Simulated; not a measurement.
# YIn3: single points about a listed cell

A set of self-consistent runs on YIn3 under further strains and shifts, swapped elements, distortions that keep the symmetry, other functionals, to map its energy surface near the listed cell.

Program: an electronic-structure code. Level of theory: DFT PBE, scalar-relativistic, plane waves, PAW. These are calculated values, not measurements.

1 further run of the same task is left out (set aside as unsound or not needed).

## (1) The starting structure

The structure is cubic, space group Pm-3m (No. 221). The conventional cell has a = 4.600 Å, b = 4.600 Å, c = 4.600 Å, α = 90.00°, β = 90.00°, γ = 90.00°. Around Y (site symmetry m-3m) lie 12 In at 3.25 Å. In (site symmetry 4/mmm) is surrounded by 4 Y at 3.25 Å and 8 In at 3.25 Å.

As a file:

```xyz
4
Lattice="4.6000 0.0000 0.0000 0.0000 4.6000 0.0000 0.0000 0.0000 4.6000" Properties=species:S:1:pos:R:3 pbc="T T T"
Y     0.0000    0.0000    0.0000
In    0.0000    2.3000    2.3000
In    2.3000    0.0000    2.3000
In    2.3000    2.3000    0.0000
```

The structure comes from the Crystallography Open Database.

## (2) One element swapped, cell strained: Y → Sc, first probe

Against the listed cell: Sc takes all sites of Y, and lengths are scaled by 0.981 as a first guess of the size; strain xx, yy, zz, yz, xz, xy = -1.7, -1.7, -1.7, +0.0, +0.0, +0.0 %.

Contents of input.yaml:

```yaml
crystal:
  lattice:
    - [4.4342091299, 0.0, 0.0]
    - [0.0, 4.4342091299, 0.0]
    - [0.0, 0.0, 4.4342091299]
  atoms:
    - { symbol: Sc, position: [0.0, 0.0, 0.0] }
    - { symbol: In, position: [0.0, 0.5, 0.5] }
    - { symbol: In, position: [0.5, 0.0, 0.5] }
    - { symbol: In, position: [0.5, 0.5, 0.0] }
basis:
  ecutwfc: 420
kpoints:
  mp_grid: { grid: [4, 4, 4] }
hamiltonian:
  xc: pbe
scf:
  occupations: { method: gaussian, width: 0.1 }
output:
  forces: true
  stress: true
  eigenvalues: true
```

On the command line:

```
$ dft run input.yaml --threads 1 --pin off --max-ram 1331MiB --backend cpu --events-out ev --progress --plain --runs-dir out
```

The program printed (excerpt; [...] marks lines left out):

```text
Warning: RAYON_NUM_THREADS=1 ignored (pool sized by the plan → 1); use --threads N
[...]
Pseudopotentials: kind: paw
Pseudopotential: Sc, paw, valence charge 11, recommended cutoff 420 eV (normal), Sc.paw
Pseudopotential: In, paw, valence charge 13, recommended cutoff 420 eV (normal), In.paw
Functional definition: PBE
[...]
Crystal: 4 atoms, lattice volume = 87.186 Å³
Basis set: ecut = 420 eV, 1743 PW (Γ), exchange–correlation on 60×60×60 points (8 copies of the dense FFT grid, shifted against one another)
Bands: 30, of which v1, the nominal top of the filled ones, is band 25 counted from 1 (24 counted from 0)
Symmetry: 48 space group operations
Space group: Pm-3m (ITA 221), of the structure as read, at distance tolerance 4.4e-5 Å
k-points: 10 of 64
[...]
SCF iter   1: F=—  HF=-18930.522197 eV  |F-HF|=—  |Δ(HF+E_count)|=         —  Δρ=2.85e-3  dr2=1.26e-2  ethr=1.77e-3  ⟨swp⟩=5.7  Hψ=1273  notcnv=0
[...]
SCF iter   7: F=-18930.518897 eV  HF=-18930.518897 eV  |F-HF|=3.20e-9  |Δ(HF+E_count)|=   6.07e-8  Δρ=3.84e-6  dr2=1.22e-8  ethr=2.00e-10  ⟨swp⟩=7.0  Hψ=1108  notcnv=0
[...]
SCF converged after 7 iterations
Free energy (F): -18930.518897 eV
[...]
E sigma→0 (E₀):  -18930.510643 eV
Entropy (-TS):   -0.016509 eV (-4.127 meV/atom)
Fermi energy:    12.616155 eV
[...]
--- Forces (eV/Å), atoms counted from 1 ---
  atom   1  Sc    -0.00000000     0.00000000    -0.00000000
  atom   2  In     0.00000000    -0.00000000     0.00000000
  atom   3  In     0.00000000    -0.00000000    -0.00000000
  atom   4  In     0.00000000    -0.00000000    -0.00000000
[...]
--- Stress (GPa, compression-positive) ---
        5.470218      -0.000000       0.000000
        0.000000       5.470218       0.000000
        0.000000       0.000000       5.470218
  P = ⅓ Tr σ = 5.4702 GPa (54.702 kbar)
--- Band table (eV; the first three rows and the last of 10) ---
[...]
```

Wall time 2.2 s (1 thread of an Arm CPU, shared host); peak memory 0.33 GiB.

## (3) Substitution of an element, cell strained: Y → Sc

Changes to input.yaml since step 2:

```diff
@@ -13,3 +13,3 @@
 kpoints:
-  mp_grid: { grid: [4, 4, 4] }
+  mp_grid: { grid: [10, 10, 10] }
 hamiltonian:
```

On the command line:

```
$ dft run input.yaml --threads 1 --pin off --max-ram 1331MiB --backend cpu --events-out ev --progress --plain --runs-dir out
```

The program printed (excerpt; [...] marks lines left out):

```text
Warning: RAYON_NUM_THREADS=1 ignored (pool sized by the plan → 1); use --threads N
[...]
Pseudopotentials: kind: paw
Pseudopotential: Sc, paw, valence charge 11, recommended cutoff 420 eV (normal), Sc.paw
Pseudopotential: In, paw, valence charge 13, recommended cutoff 420 eV (normal), In.paw
Functional definition: PBE
[...]
Crystal: 4 atoms, lattice volume = 87.186 Å³
Basis set: ecut = 420 eV, 1743 PW (Γ), exchange–correlation on 60×60×60 points (8 copies of the dense FFT grid, shifted against one another)
Bands: 30, of which v1, the nominal top of the filled ones, is band 25 counted from 1 (24 counted from 0)
Symmetry: 48 space group operations
Space group: Pm-3m (ITA 221), of the structure as read, at distance tolerance 4.4e-5 Å
k-points: 56 of 1000
[...]
SCF iter   1: F=—  HF=-18930.501304 eV  |F-HF|=—  |Δ(HF+E_count)|=         —  Δρ=3.17e-3  dr2=2.90e-2  ethr=1.77e-3  ⟨swp⟩=6.0  Hψ=7344  notcnv=0
[...]
SCF iter   7: F=-18930.495260 eV  HF=-18930.495260 eV  |F-HF|=8.75e-9  |Δ(HF+E_count)|=   4.48e-8  Δρ=4.24e-6  dr2=1.90e-8  ethr=2.00e-10  ⟨swp⟩=6.4  Hψ=5693  notcnv=0
[...]
SCF converged after 7 iterations
Free energy (F): -18930.495260 eV
[...]
E sigma→0 (E₀):  -18930.490491 eV
Entropy (-TS):   -0.009539 eV (-2.385 meV/atom)
Fermi energy:    12.639746 eV
[...]
--- Forces (eV/Å), atoms counted from 1 ---
  atom   1  Sc    -0.00000000     0.00000000    -0.00000000
  atom   2  In     0.00000000    -0.00000000     0.00000000
  atom   3  In     0.00000000    -0.00000000     0.00000000
  atom   4  In     0.00000000    -0.00000000     0.00000000
[...]
--- Stress (GPa, compression-positive) ---
        4.597846       0.000000       0.000000
        0.000000       4.597846       0.000000
        0.000000       0.000000       4.597846
  P = ⅓ Tr σ = 4.5978 GPa (45.978 kbar)
--- Band table (eV; the first three rows and the last of 56) ---
[...]
```

Wall time 10 s (1 thread of an Arm CPU, shared host); peak memory 0.4 GiB.

## (4) Another functional, on a distorted cell: LDA

Against the listed cell: strain xx, yy, zz, yz, xz, xy = +4.5, +4.5, +4.5, +0.0, +0.0, +0.0 %.

Contents of input.yaml:

```yaml
crystal:
  lattice:
    - [4.808426, 0.0, 0.0]
    - [0.0, 4.808426, 0.0]
    - [0.0, 0.0, 4.808426]
  atoms:
    - { symbol: "Y", position: [0.0, 0.0, 0.0] }
    - { symbol: In, position: [0.0, 0.5, 0.5] }
    - { symbol: In, position: [0.5, 0.0, 0.5] }
    - { symbol: In, position: [0.5, 0.5, 0.0] }
basis:
  ecutwfc: 420
kpoints:
  mp_grid: { grid: [10, 10, 10] }
hamiltonian:
  xc: lda
scf:
  occupations: { method: gaussian, width: 0.1 }
output:
  forces: true
  stress: true
  eigenvalues: true
```

On the command line:

```
$ dft run input.yaml --threads 1 --pin off --max-ram 1331MiB --backend cpu --events-out ev --progress --plain --runs-dir out
```

The program printed (excerpt; [...] marks lines left out):

```text
Warning: RAYON_NUM_THREADS=1 ignored (pool sized by the plan → 1); use --threads N
[...]
Pseudopotentials: kind: paw
Pseudopotential: Y, paw, valence charge 11, recommended cutoff 420 eV (normal), Y.paw
Pseudopotential: In, paw, valence charge 13, recommended cutoff 420 eV (normal), In.paw
Functional definition: SPW92
[...]
Crystal: 4 atoms, lattice volume = 111.175 Å³
Basis set: ecut = 420 eV, 2109 PW (Γ)
Bands: 30, of which v1, the nominal top of the filled ones, is band 25 counted from 1 (24 counted from 0)
Symmetry: 48 space group operations
Space group: Pm-3m (ITA 221), of the structure as read, at distance tolerance 4.8e-5 Å
k-points: 56 of 1000
[...]
SCF iter   1: F=—  HF=-20118.543016 eV  |F-HF|=—  |Δ(HF+E_count)|=         —  Δρ=6.90e-3  dr2=2.90e-2  ethr=1.77e-3  ⟨swp⟩=6.0  Hψ=6614  notcnv=0
[...]
SCF iter   6: F=-20118.533320 eV  HF=-20118.533320 eV  |F-HF|=1.78e-8  |Δ(HF+E_count)|=   2.44e-8  Δρ=8.55e-6  dr2=9.59e-8  ethr=2.00e-10  ⟨swp⟩=5.5  Hψ=7337  notcnv=0
[...]
SCF converged after 6 iterations
Free energy (F): -20118.533320 eV
[...]
E sigma→0 (E₀):  -20118.528022 eV
Entropy (-TS):   -0.010596 eV (-2.649 meV/atom)
Fermi energy:    9.629547 eV
[...]
--- Forces (eV/Å), atoms counted from 1 ---
  atom   1  Y      0.00000000     0.00000000     0.00000000
  atom   2  In     0.00000000    -0.00000000    -0.00000000
  atom   3  In     0.00000000    -0.00000000    -0.00000000
  atom   4  In     0.00000000     0.00000000     0.00000000
[...]
--- Stress (GPa, compression-positive) ---
       -8.504415       0.000000       0.000000
        0.000000      -8.504415       0.000000
        0.000000       0.000000      -8.504415
  P = ⅓ Tr σ = -8.5044 GPa (-85.044 kbar)
--- Band table (eV; the first three rows and the last of 56) ---
[...]
```

It took 13 s on 1 thread of an Arm CPU, shared host; peak memory 0.42 GiB.

## (5) A change within a subgroup

Against the listed cell: strain xx, yy, zz, yz, xz, xy = +0.9, +0.9, -2.1, +0.0, +0.0, +0.0 %; atoms moved by 0.10 Å root mean square, at most 0.17 Å.

Contents of input.yaml:

```yaml
crystal:
  lattice:
    - [4.64071, 0.0, 0.0]
    - [0.0, 4.64071, 0.0]
    - [0.0, 0.0, 4.50271]
  atoms:
    - { symbol: "Y", position: [0.0, 0.0, -0.0141841578] }
    - { symbol: In, position: [0.0, 0.5, 0.4882857018] }
    - { symbol: In, position: [0.5, 0.0, 0.4882857018] }
    - { symbol: In, position: [0.5, 0.5, 0.0376127541] }
basis:
  ecutwfc: 420
kpoints:
  mp_grid: { grid: [8, 8, 8] }
hamiltonian:
  xc: pbe
scf:
  occupations: { method: gaussian, width: 0.1 }
output:
  forces: true
  stress: true
  eigenvalues: true
```

On the command line:

```
$ dft run input.yaml --threads 1 --pin off --max-ram 1331MiB --backend cpu --events-out ev --progress --plain --runs-dir out
```

The program printed (excerpt; [...] marks lines left out):

```text
Warning: RAYON_NUM_THREADS=1 ignored (pool sized by the plan → 1); use --threads N
[...]
Pseudopotentials: kind: paw
Pseudopotential: Y, paw, valence charge 11, recommended cutoff 420 eV (normal), Y.paw
Pseudopotential: In, paw, valence charge 13, recommended cutoff 420 eV (normal), In.paw
Functional definition: PBE
[...]
Crystal: 4 atoms, lattice volume = 96.971 Å³
Basis set: ecut = 420 eV, 1895 PW (Γ), exchange–correlation on 64×64×64 points (8 copies of the dense FFT grid, shifted against one another)
Bands: 30, of which v1, the nominal top of the filled ones, is band 25 counted from 1 (24 counted from 0)
Symmetry: 8 space group operations
Space group: P4mm (ITA 99), of the structure as read, at distance tolerance 4.6e-5 Å
k-points: 75 of 512 (time reversal used)
[...]
SCF iter   1: F=—  HF=-20643.829206 eV  |F-HF|=—  |Δ(HF+E_count)|=         —  Δρ=2.49e-3  dr2=2.02e-2  ethr=1.77e-3  ⟨swp⟩=6.1  Hψ=9061  notcnv=0
[...]
SCF iter   6: F=-20643.824146 eV  HF=-20643.824146 eV  |F-HF|=9.58e-9  |Δ(HF+E_count)|=   1.70e-7  Δρ=7.12e-6  dr2=6.38e-8  ethr=2.00e-10  ⟨swp⟩=7.4  Hψ=9584  notcnv=0
[...]
SCF converged after 6 iterations
Free energy (F): -20643.824146 eV
[...]
E sigma→0 (E₀):  -20643.820791 eV
Entropy (-TS):   -0.006710 eV (-1.678 meV/atom)
Fermi energy:    11.870990 eV
[...]
--- Forces (eV/Å), atoms counted from 1 ---
  atom   1  Y      0.00000000    -0.00000000     0.04357750
  atom   2  In     0.00000000     0.00000000     0.37442453
  atom   3  In     0.00000000     0.00000000     0.37442453
  atom   4  In    -0.00000000     0.00000000    -0.79242090
[...]
--- Stress (GPa, compression-positive) ---
        2.144787      -0.000000       0.000000
       -0.000000       2.144787      -0.000000
        0.000000      -0.000000       4.132630
  P = ⅓ Tr σ = 2.8074 GPa (28.074 kbar)
--- Band table (eV; the first three rows and the last of 75) ---
[...]
```

Run time: 21 s. Hardware: 1 thread of an Arm CPU, shared host; peak memory 0.42 GiB.

## (6) A distortion of lower symmetry

What differs from the listed cell: strain xx, yy, zz, yz, xz, xy = +0.0, +0.0, +0.0, +6.0, -6.0, -6.0 %.

Contents of input.yaml:

```yaml
crystal:
  lattice:
    - [4.598758, -0.276, -0.276]
    - [-0.276, 4.598758, 0.276]
    - [-0.276, 0.276, 4.598758]
  atoms:
    - { symbol: "Y", position: [0.0, 0.0, 0.0] }
    - { symbol: In, position: [0.0, 0.5, 0.5] }
    - { symbol: In, position: [0.5, 0.0, 0.5] }
    - { symbol: In, position: [0.5, 0.5, 0.0] }
basis:
  ecutwfc: 420
kpoints:
  mp_grid: { grid: [9, 9, 9] }
hamiltonian:
  xc: pbe
scf:
  occupations: { method: gaussian, width: 0.1 }
output:
  forces: true
  stress: true
  eigenvalues: true
```

On the command line:

```
$ dft run input.yaml --threads 1 --pin off --max-ram 1331MiB --backend cpu --events-out ev --progress --plain --runs-dir out
```

The program printed (excerpt; [...] marks lines left out):

```text
Warning: RAYON_NUM_THREADS=1 ignored (pool sized by the plan → 1); use --threads N
[...]
Pseudopotentials: kind: paw
Pseudopotential: Y, paw, valence charge 11, recommended cutoff 420 eV (normal), Y.paw
Pseudopotential: In, paw, valence charge 13, recommended cutoff 420 eV (normal), In.paw
Functional definition: PBE
[...]
Crystal: 4 atoms, lattice volume = 96.248 Å³
Basis set: ecut = 420 eV, 1905 PW (Γ), exchange–correlation on 64×64×64 points (8 copies of the dense FFT grid, shifted against one another)
Bands: 30, of which v1, the nominal top of the filled ones, is band 25 counted from 1 (24 counted from 0)
Symmetry: 12 space group operations
Space group: R-3m (ITA 166), of the structure as read, at distance tolerance 4.6e-5 Å
k-points: 85 of 729
[...]
SCF iter   1: F=—  HF=-20643.412739 eV  |F-HF|=—  |Δ(HF+E_count)|=         —  Δρ=2.17e-3  dr2=1.24e-2  ethr=1.77e-3  ⟨swp⟩=6.0  Hψ=10220  notcnv=0
[...]
SCF iter   6: F=-20643.410050 eV  HF=-20643.410050 eV  |F-HF|=3.09e-9  |Δ(HF+E_count)|=   8.37e-8  Δρ=5.91e-6  dr2=3.85e-8  ethr=2.00e-10  ⟨swp⟩=7.2  Hψ=11079  notcnv=0
[...]
SCF converged after 6 iterations
Free energy (F): -20643.410050 eV
[...]
E sigma→0 (E₀):  -20643.403778 eV
Entropy (-TS):   -0.012542 eV (-3.136 meV/atom)
Fermi energy:    11.866852 eV
[...]
--- Forces (eV/Å), atoms counted from 1 ---
  atom   1  Y      0.00000000    -0.00000000    -0.00000000
  atom   2  In     0.00000000     0.00000000    -0.00000000
  atom   3  In     0.00000000     0.00000000    -0.00000000
  atom   4  In     0.00000000    -0.00000000    -0.00000000
[...]
--- Stress (GPa, compression-positive) ---
        5.638505       5.164491       5.164491
        5.164491       5.638505      -5.164491
        5.164491      -5.164491       5.638505
  P = ⅓ Tr σ = 5.6385 GPa (56.385 kbar)
--- Band table (eV; the first three rows and the last of 85) ---
[...]
```

Wall time 14 s (1 thread of an Arm CPU, shared host); peak memory 0.46 GiB.

## (7) Functional and cell changed: LDA

What differs from the listed cell: strain xx, yy, zz, yz, xz, xy = +3.4, +3.4, +3.4, +0.0, +0.0, +0.0 %.

Changes to input.yaml since step 6:

```diff
@@ -2,5 +2,5 @@
   lattice:
-    - [4.598758, -0.276, -0.276]
-    - [-0.276, 4.598758, 0.276]
-    - [-0.276, 0.276, 4.598758]
+    - [4.75824, 0.0, 0.0]
+    - [0.0, 4.75824, 0.0]
+    - [0.0, 0.0, 4.75824]
   atoms:
@@ -13,5 +13,5 @@
 kpoints:
-  mp_grid: { grid: [9, 9, 9] }
+  mp_grid: { grid: [10, 10, 10] }
 hamiltonian:
-  xc: pbe
+  xc: lda
 scf:
@@ -22 +22,2 @@
   eigenvalues: true
+  populations: true
```

On the command line:

```
$ dft run input.yaml --threads 1 --pin off --max-ram 1331MiB --backend cpu --events-out ev --progress --plain --runs-dir out
```

The program printed (excerpt; [...] marks lines left out):

```text
Warning: RAYON_NUM_THREADS=1 ignored (pool sized by the plan → 1); use --threads N
[...]
Pseudopotentials: kind: paw
Pseudopotential: Y, paw, valence charge 11, recommended cutoff 420 eV (normal), Y.paw
Pseudopotential: In, paw, valence charge 13, recommended cutoff 420 eV (normal), In.paw
Functional definition: SPW92
[...]
Crystal: 4 atoms, lattice volume = 107.731 Å³
Basis set: ecut = 420 eV, 2103 PW (Γ)
Bands: 30, of which v1, the nominal top of the filled ones, is band 25 counted from 1 (24 counted from 0)
Symmetry: 48 space group operations
Space group: Pm-3m (ITA 221), of the structure as read, at distance tolerance 4.8e-5 Å
k-points: 56 of 1000
[...]
SCF iter   1: F=—  HF=-20118.717740 eV  |F-HF|=—  |Δ(HF+E_count)|=         —  Δρ=7.08e-3  dr2=3.08e-2  ethr=1.77e-3  ⟨swp⟩=6.0  Hψ=6651  notcnv=0
[...]
SCF iter   6: F=-20118.707417 eV  HF=-20118.707417 eV  |F-HF|=1.79e-8  |Δ(HF+E_count)|=   1.02e-7  Δρ=8.68e-6  dr2=9.41e-8  ethr=2.00e-10  ⟨swp⟩=5.6  Hψ=7415  notcnv=0
[...]
SCF converged after 6 iterations
Free energy (F): -20118.707417 eV
[...]
E sigma→0 (E₀):  -20118.702007 eV
Entropy (-TS):   -0.010820 eV (-2.705 meV/atom)
Fermi energy:    10.052865 eV
[...]
--- Forces (eV/Å), atoms counted from 1 ---
  atom   1  Y      0.00000000    -0.00000000    -0.00000000
  atom   2  In     0.00000000     0.00000000    -0.00000000
  atom   3  In     0.00000000    -0.00000000     0.00000000
  atom   4  In     0.00000000     0.00000000     0.00000000
[...]
--- Stress (GPa, compression-positive) ---
       -7.657326       0.000000       0.000000
        0.000000      -7.657326       0.000000
        0.000000       0.000000      -7.657326
  P = ⅓ Tr σ = -7.6573 GPa (-76.573 kbar)
--- Band table (eV; the first three rows and the last of 56) ---
[...]
--- Löwdin populations: 4 sites ---
  site symbol       q [e]
     0      Y     10.5585
     1     In     13.1288
     2     In     13.1288
     3     In     13.1288
  spilling = 0.001104 (of n_electrons = 50.000000)
```

Run time: 13 s. Hardware: 1 thread of an Arm CPU, shared host; peak memory 0.41 GiB.

Site by site:

| atom | Löwdin electrons |
| --- | --- |
| Y1 | 10.56 |
| In2 | 13.13 |
| In3 | 13.13 |
| In4 | 13.13 |

## (8) A distortion that keeps the symmetry

What differs from the listed cell: strain xx, yy, zz, yz, xz, xy = +2.9, +2.9, +2.9, +0.0, +0.0, +0.0 %.

Changes to input.yaml since step 7:

```diff
@@ -2,5 +2,5 @@
   lattice:
-    - [4.75824, 0.0, 0.0]
-    - [0.0, 4.75824, 0.0]
-    - [0.0, 0.0, 4.75824]
+    - [4.733814, 0.0, 0.0]
+    - [0.0, 4.733814, 0.0]
+    - [0.0, 0.0, 4.733814]
   atoms:
@@ -15,3 +15,3 @@
 hamiltonian:
-  xc: lda
+  xc: pbe
 scf:
```

On the command line:

```
$ dft run input.yaml --threads 1 --pin off --max-ram 1331MiB --backend cpu --events-out ev --progress --plain --runs-dir out
```

The program printed (excerpt; [...] marks lines left out):

```text
Warning: RAYON_NUM_THREADS=1 ignored (pool sized by the plan → 1); use --threads N
[...]
Pseudopotentials: kind: paw
Pseudopotential: Y, paw, valence charge 11, recommended cutoff 420 eV (normal), Y.paw
Pseudopotential: In, paw, valence charge 13, recommended cutoff 420 eV (normal), In.paw
Functional definition: PBE
[...]
Crystal: 4 atoms, lattice volume = 106.080 Å³
Basis set: ecut = 420 eV, 2103 PW (Γ), exchange–correlation on 64×64×64 points (8 copies of the dense FFT grid, shifted against one another)
Bands: 30, of which v1, the nominal top of the filled ones, is band 25 counted from 1 (24 counted from 0)
Symmetry: 48 space group operations
Space group: Pm-3m (ITA 221), of the structure as read, at distance tolerance 4.7e-5 Å
k-points: 56 of 1000
[...]
SCF iter   1: F=—  HF=-20643.893110 eV  |F-HF|=—  |Δ(HF+E_count)|=         —  Δρ=2.12e-3  dr2=1.71e-2  ethr=1.77e-3  ⟨swp⟩=6.0  Hψ=6674  notcnv=0
[...]
SCF converged after 6 iterations
Free energy (F): -20643.889401 eV
[...]
E sigma→0 (E₀):  -20643.883800 eV
Entropy (-TS):   -0.011201 eV (-2.800 meV/atom)
Fermi energy:    10.632392 eV
[...]
--- Forces (eV/Å), atoms counted from 1 ---
  atom   1  Y     -0.00000000    -0.00000000     0.00000000
  atom   2  In     0.00000000     0.00000000     0.00000000
  atom   3  In     0.00000000    -0.00000000     0.00000000
  atom   4  In     0.00000000    -0.00000000     0.00000000
[...]
--- Stress (GPa, compression-positive) ---
       -2.514419       0.000000       0.000000
        0.000000      -2.514419       0.000000
        0.000000       0.000000      -2.514419
  P = ⅓ Tr σ = -2.5144 GPa (-25.144 kbar)
--- Band table (eV; the first three rows and the last of 56) ---
[...]
--- Löwdin populations: 4 sites ---
  site symbol       q [e]
     0      Y     10.5935
     1     In     13.1156
     2     In     13.1156
     3     In     13.1156
  spilling = 0.001196 (of n_electrons = 50.000000)
```

It took 12 s on 1 thread of an Arm CPU, shared host; peak memory 0.41 GiB.

By site:

| atom | Löwdin electrons |
| --- | --- |
| Y1 | 10.59 |
| In2 | 13.12 |
| In3 | 13.12 |
| In4 | 13.12 |

## (9) Results

```
step                                               case  energy (meV/atom)  pressure (GPa)  largest force (eV/Å)  gap on the mesh (eV)
   3  substitution of an element, cell strained: Y → Sc                n/a             4.6                  0.00                  0.00
   4       another functional, on a distorted cell: LDA                n/a            -8.5                  0.00                  0.00
   5                         a change within a subgroup               +0.0             2.8                  0.79                  0.00
   6                     a distortion of lower symmetry            +104.3*             5.6                  0.00                  0.00
   7                   functional and cell changed: LDA                n/a            -7.7                  0.00                  0.00
   8               a distortion that keeps the symmetry             -15.8*            -2.5                  0.00                  0.00
```

Energies are counted from step 5, with the smearing taken to zero; a star marks another k mesh, which can shift energies by itself, so starred rows don't rank against the others. Other atoms or functionals have another zero of energy (n/a). A gap of 0.00 means none on the mesh at this level.

What this shows: Among the distorted cells of the listed formula and level the largest force, 0.79 eV/Å, acts on In4 in step 5. The distorted cells of the listed formula and level show no gap on the mesh.
